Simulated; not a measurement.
# LiNbF6: ab initio molecular dynamics, part 2 of 2

Aim: for LiNbF6, follow short trajectories in a supercell.

DFT PBE, scalar-relativistic, plane waves, PAW. The steps go on from the part before.

## Step 5: The output, continued: dynamics (npt_langevin) at 1200 K, volume x 1.04

Output, continued, shortened:

```text
md step    13: t =    39.00 fs  T =  1284.8 K  F+E_penalty+E_count = -19229.20945632 eV  E_kin = 2.657185 eV  conserved = -19229.41790377 eV  P_inst = 2.0120 GPa  V = 212.4593 Å³  selection 1  (7 SCF iters)
[...]
md step    30: t =    90.00 fs  T =   765.9 K  F+E_penalty+E_count = -19228.63972678 eV  E_kin = 1.584059 eV  conserved = -19229.40569109 eV  P_inst = -1.8376 GPa  V = 216.1391 Å³  selection 1  (9 SCF iters)
[...]
md step    47: t =   141.00 fs  T =   978.4 K  F+E_penalty+E_count = -19228.68460567 eV  E_kin = 2.023542 eV  conserved = -19229.42343856 eV  P_inst = -1.5422 GPa  V = 227.5081 Å³  selection 1  (8 SCF iters)
[...]
md step    64: t =   192.00 fs  T =   967.6 K  F+E_penalty+E_count = -19228.63602252 eV  E_kin = 2.001247 eV  conserved = -19229.41872794 eV  P_inst = 1.4852 GPa  V = 233.5290 Å³  selection 2  (7 SCF iters)
[...]
md step    81: t =   243.00 fs  T =  1129.3 K  F+E_penalty+E_count = -19229.25124513 eV  E_kin = 2.335599 eV  conserved = -19229.41721326 eV  P_inst = 0.8882 GPa  V = 229.5826 Å³  selection 2  (7 SCF iters)
md step    82: t =   246.00 fs  T =  1203.6 K  F+E_penalty+E_count = -19229.16060424 eV  E_kin = 2.489181 eV  conserved = -19229.41582722 eV  P_inst = 1.8176 GPa  V = 229.2611 Å³  selection 2  (8 SCF iters)
md step    83: t =   249.00 fs  T =  1323.2 K  F+E_penalty+E_count = -19229.16760532 eV  E_kin = 2.736519 eV  conserved = -19229.41808698 eV  P_inst = 3.0296 GPa  V = 229.0348 Å³  selection 2  (8 SCF iters)
```

## Step 6: The log goes on: dynamics (npt_langevin) at 1200 K, volume x 1.04

The log, continued, shortened:

```text
md step    84: t =   252.00 fs  T =  1336.1 K  F+E_penalty+E_count = -19229.28207162 eV  E_kin = 2.763263 eV  conserved = -19229.42952295 eV  P_inst = 4.3302 GPa  V = 228.8459 Å³  selection 2  (8 SCF iters)
[...]
md step    94: t =   282.00 fs  T =  1847.1 K  F+E_penalty+E_count = -19229.33598184 eV  E_kin = 3.820163 eV  conserved = -19229.44502739 eV  P_inst = 0.5438 GPa  V = 230.1455 Å³  selection 2  (7 SCF iters)
[...]
md step   104: t =   312.00 fs  T =   954.6 K  F+E_penalty+E_count = -19229.59890594 eV  E_kin = 1.974256 eV  conserved = -19229.41910552 eV  P_inst = 3.4328 GPa  V = 230.7928 Å³  selection 2  (8 SCF iters)
[...]
md step   114: t =   342.00 fs  T =   988.1 K  F+E_penalty+E_count = -19229.73392665 eV  E_kin = 2.043509 eV  conserved = -19229.42090933 eV  P_inst = 4.7176 GPa  V = 231.2670 Å³  selection 2  (7 SCF iters)
[...]
  atom   5  F     -0.70519912    -0.07069534     0.01742601
  atom   6  F      0.43617266    -0.60848769     0.09734532
  atom   7  F     -0.53130437     0.20406889    -1.39451941
  atom   8  F     -0.34145807     0.67712279    -0.26481182
[...]
--- Stress (GPa, compression-positive) ---
       -1.411920       0.113431      -0.370330
        0.113426       1.893436       0.623403
       -0.370326       0.623412      -2.392973
  P = ⅓ Tr σ = -0.6372 GPa (-6.372 kbar)
--- MD trajectory: 126 steps, t = 0.0 → 378.0 fs ---
  final state: T = 665.3 K   F+E_penalty+E_count = -19229.76477460 eV   E_kin = 1.376020 eV
  conserved energy: peak-to-peak 4.537e-2 eV (2.835e-3 eV/atom) at the most on one of 2 selections of grids, which stood over 156.0 fs
  cell: V = 233.6753 Å³ at the end; means of 127 rows, the approach among them: V = 225.5118 Å³, P_inst = 2.8160 GPa
  mean static stress (GPa): xx 2.7763  yy 0.5248  zz 1.7686  yz -1.0128  xz 0.3453  xy -0.4947
  the result is of one more SCF, on plane waves selected at the last cell: its energy does not rank with the rows'
```

Run time: 2.1 min. Hardware: 4 threads of an x86-64 CPU, shared host; peak memory 0.77 GiB.

## Step 7: Along the run

One row in 7; energies are changes from the first frame, and the pressure holds the kinetic part:

```csv
time (fs),T (K),potential (meV/atom),pressure (GPa)
0.0,1125,0.0,-3.1
21.0,927,59.1,6.1
42.0,1247,139.5,1.3
63.0,1325,155.1,6.7
84.0,1478,126.6,2.3
105.0,1270,120.9,0.0
126.0,1109,132.2,5.8
147.0,1072,157.2,-1.2
168.0,1306,158.8,4.8
189.0,1059,162.6,3.3
210.0,1054,158.3,3.7
231.0,1090,121.1,2.1
252.0,1336,119.0,4.3
273.0,1445,116.1,1.7
294.0,1474,117.7,5.2
315.0,1043,97.3,1.4
336.0,878,104.4,2.6
357.0,1137,81.7,0.6
378.0,665,88.8,0.0
```

Positions and forces at chosen times:

```xyz
16
Lattice="-2.647 -4.584 0.000 2.647 -1.528 -4.716 5.293 -3.056 4.716" Properties=species:S:1:pos:R:3:forces:R:3 pbc="T T T" time_fs=252.0 T_K=1336
Li   -0.148   -3.376   -1.602    1.024    0.826   -1.067
Li    3.316   -1.657    2.085   -0.532   -0.052    0.413
Nb    2.651   -5.114   -0.109   -1.397    0.064   -3.688
Nb   -0.248    0.050    0.281    2.663   -0.053    0.166
F     3.009   -5.969    1.449    0.413   -2.116    1.194
F     0.819   -1.117    1.365   -0.648    0.312   -0.725
F    -0.035   -4.411   -3.424    0.543   -0.410    0.010
F     2.957   -3.694    1.048    0.447    2.041    0.098
F     6.206   -4.744    1.279   -1.828   -0.706    1.035
F     0.860   -5.060    0.704    0.010   -0.568   -0.037
F     1.599   -3.973   -1.383    1.249   -0.390    0.784
F     4.269   -7.892   -0.929   -0.557    0.297   -1.019
F     4.825   -4.312    3.624   -0.508   -0.647    0.159
F     2.121   -6.697   -1.374    0.818    1.787    1.775
F    -1.252   -4.188   -0.750   -0.704   -0.282    0.951
F     4.443   -4.986   -0.758   -0.993   -0.104   -0.051
16
Lattice="-2.665 -4.616 0.000 2.665 -1.539 -4.749 5.330 -3.077 4.749" Properties=species:S:1:pos:R:3:forces:R:3 pbc="T T T" time_fs=378.0 T_K=665
Li   -0.311   -3.315   -2.225    0.017    0.232    0.204
Li    1.687   -2.043    2.543    0.566    0.341   -0.065
Nb    2.149   -4.946   -0.048    0.622   -1.303   -1.046
Nb   -0.355   -0.015    0.276    0.262    2.852   -0.047
F     3.193   -6.320    0.794   -0.705   -0.071    0.017
F     0.442   -1.379    1.335    0.436   -0.608    0.097
F     0.024   -4.958   -2.949   -0.531    0.204   -1.395
F     2.636   -3.943    1.498   -0.341    0.677   -0.265
F     6.065   -4.938    1.281   -0.623   -0.218    0.234
F     0.503   -5.305    0.796    0.548   -0.423   -0.145
F     1.497   -3.465   -1.094    0.148    0.040    0.449
F     3.961   -8.136   -1.009    0.979   -0.691    0.926
F     4.550   -4.485    3.939   -0.251   -1.558   -1.473
F     1.699   -6.007   -1.747    1.154    0.206    2.581
F    -1.274   -4.149   -0.548   -1.436   -0.035    0.128
F     3.979   -4.584   -0.755   -0.844    0.354   -0.201
```

Pair distribution functions g(r) over the second half, up to half the cell's height:

```csv
r (Å),F-Li,F-Nb,F-F
1.45,0.0,0.0,0.0
1.55,0.4,0.0,0.0
1.65,0.2,0.0,0.0
1.75,1.6,1.4,0.0
1.85,3.2,8.8,0.0
1.95,2.0,10.7,0.0
2.05,3.2,3.6,0.0
2.15,2.2,0.3,0.0
2.25,2.6,0.0,0.3
2.35,1.0,0.0,0.5
2.45,0.8,0.0,1.1
```

## Step 8: The last frame on a finer mesh

The input, input.yaml:

```yaml
crystal:
  lattice:
    - [-2.6650118097, -4.6159358572, 0.0]
    - [2.6650118097, -1.5386452857, -4.7489089988]
    - [5.3300236194, -3.0772905715, 4.7489089988]
  atoms:
    - { symbol: Li, position: [0.5678945333, 0.4627325856, 0.9941601278] }
    - { symbol: Li, position: [0.1736362626, 0.9119420421, 0.4473955584] }
    - { symbol: Nb, position: [0.6019651057, 0.4762105334, 0.4661166532] }
    - { symbol: Nb, position: [0.0356513345, 0.9287342824, 0.986896143] }
    - { symbol: F, position: [0.7274370682, 0.5304145955, 0.6975094913] }
    - { symbol: F, position: [0.1825678011, 0.9287320471, 0.2098677706] }
    - { symbol: F, position: [0.8033398325, 0.6848007611, 0.0637560843] }
    - { symbol: F, position: [0.3934382296, 0.2504945061, 0.5660338245] }
    - { symbol: F, position: [0.2333695928, 0.6565126882, 0.926329693] }
    - { symbol: F, position: [0.8147939087, 0.2227675384, 0.3904776035] }
    - { symbol: F, position: [0.422561478, 0.4816348511, 0.251368259] }
    - { symbol: F, position: [0.9503472448, 0.9539424154, 0.7413696437] }
    - { symbol: F, position: [0.3019135372, 0.1166914931, 0.9462420996] }
    - { symbol: F, position: [0.8165962754, 0.7299626004, 0.3621308575] }
    - { symbol: F, position: [0.7935914034, 0.1821728658, 0.0667049932] }
    - { symbol: F, position: [0.371623582, 0.7274379524, 0.568530441] }
basis:
  ecutwfc: 420
kpoints:
  mp_grid: { grid: [6, 4, 4] }
hamiltonian:
  xc: pbe
scf:
  occupations: { method: fermi_dirac, width: 0.1034 }
output:
  forces: true
  stress: true
  eigenvalues: true
  populations: true
```

Started as:

```
$ dft run input.yaml --threads 4 --pin off --max-ram 5120MiB --backend cpu --events-out ev --progress --plain --runs-dir out
```

What it wrote, shortened:

```text
Warning: RAYON_NUM_THREADS=4 ignored (pool sized by the plan → 4); use --threads N
[...]
[... 5 set-up lines as earlier in the session ...]
[...]
Crystal: 16 atoms, lattice volume = 233.675 Å³
Basis set: ecut = 420 eV, 4535 PW (Γ), exchange–correlation on 72×80×108 points (8 copies of the dense FFT grid, shifted against one another)
Bands: 74, of which v1, the nominal top of the filled ones, is band 58 counted from 1 (57 counted from 0)
[... 1 set-up line as earlier in the session ...]
Space group: P1 (ITA 1), of the structure as read, at distance tolerance 6.2e-5 Å
k-points: 52 of 96 (time reversal used)
[...]
  atom   4  Nb     0.26583041     2.85204211    -0.05042563
  atom   5  F     -0.70480281    -0.07049682     0.01745633
  atom   6  F      0.43692200    -0.60847704     0.09742153
  atom   7  F     -0.53313547     0.20150013    -1.39375916
  atom   8  F     -0.34082912     0.67574238    -0.26743877
[...]
--- Stress (GPa, compression-positive) ---
       -1.407081       0.112790      -0.382554
        0.112785       1.901126       0.629883
       -0.382549       0.629892      -2.373919
  P = ⅓ Tr σ = -0.6266 GPa (-6.266 kbar)
--- Band table (eV; the first three rows and the last of 52) ---
[...]
--- Löwdin populations: 16 sites ---
  site symbol       q [e]
     0     Li      2.2215
     1     Li      2.2182
     2     Nb     11.0309
     3     Nb     11.0212
     4      F      7.3931
     5      F      7.4304
     6      F      7.4746
     7      F      7.3897
     8      F      7.3969
     9      F      7.3501
    10      F      7.4164
    11      F      7.4218
    12      F      7.3261
    13      F      7.4644
    14      F      7.4554
    15      F      7.4897
  spilling = 0.004307 (of n_electrons = 116.000000)
```

Wall time 14 s (4 threads of an x86-64 CPU, shared host); peak memory 1.1 GiB.

Site by site:

```csv
atom,Löwdin electrons
Li1,2.22
Li2,2.22
Nb3,11.03
Nb4,11.02
F5,7.39
F6,7.43
F7,7.47
F8,7.39
F9,7.40
F10,7.35
F11,7.42
F12,7.42
F13,7.33
F14,7.46
F15,7.46
F16,7.49
```

The Löwdin counts miss 0.50 of the 116 electrons, which the atomic orbitals do not span, so they are no charges.


## Step 9: Summary of results

The summary covers parts 1 to 2.

| quantity | value |
| --- | --- |
| mean temperature, second half (1200 K run) | 1126 K, spread 263 K |
| mean pressure, second half (1200 K run) | 2.5 GPa |
| mean potential energy above the perfect cell (1200 K run) | 125 meV/atom |
| mean volume, second half (1200 K run) | 14.45 Å³/atom |
| mean square move, first to last frame (1200 K run) | F 0.25, Li 0.18, Nb 0.09 Å² |

In words: Over the second half of the 1200 K run the temperature averages 1126 K, with a standard deviation of 263 K. The time step is on the long side for these atoms. The trajectories are far too short for converged averages.
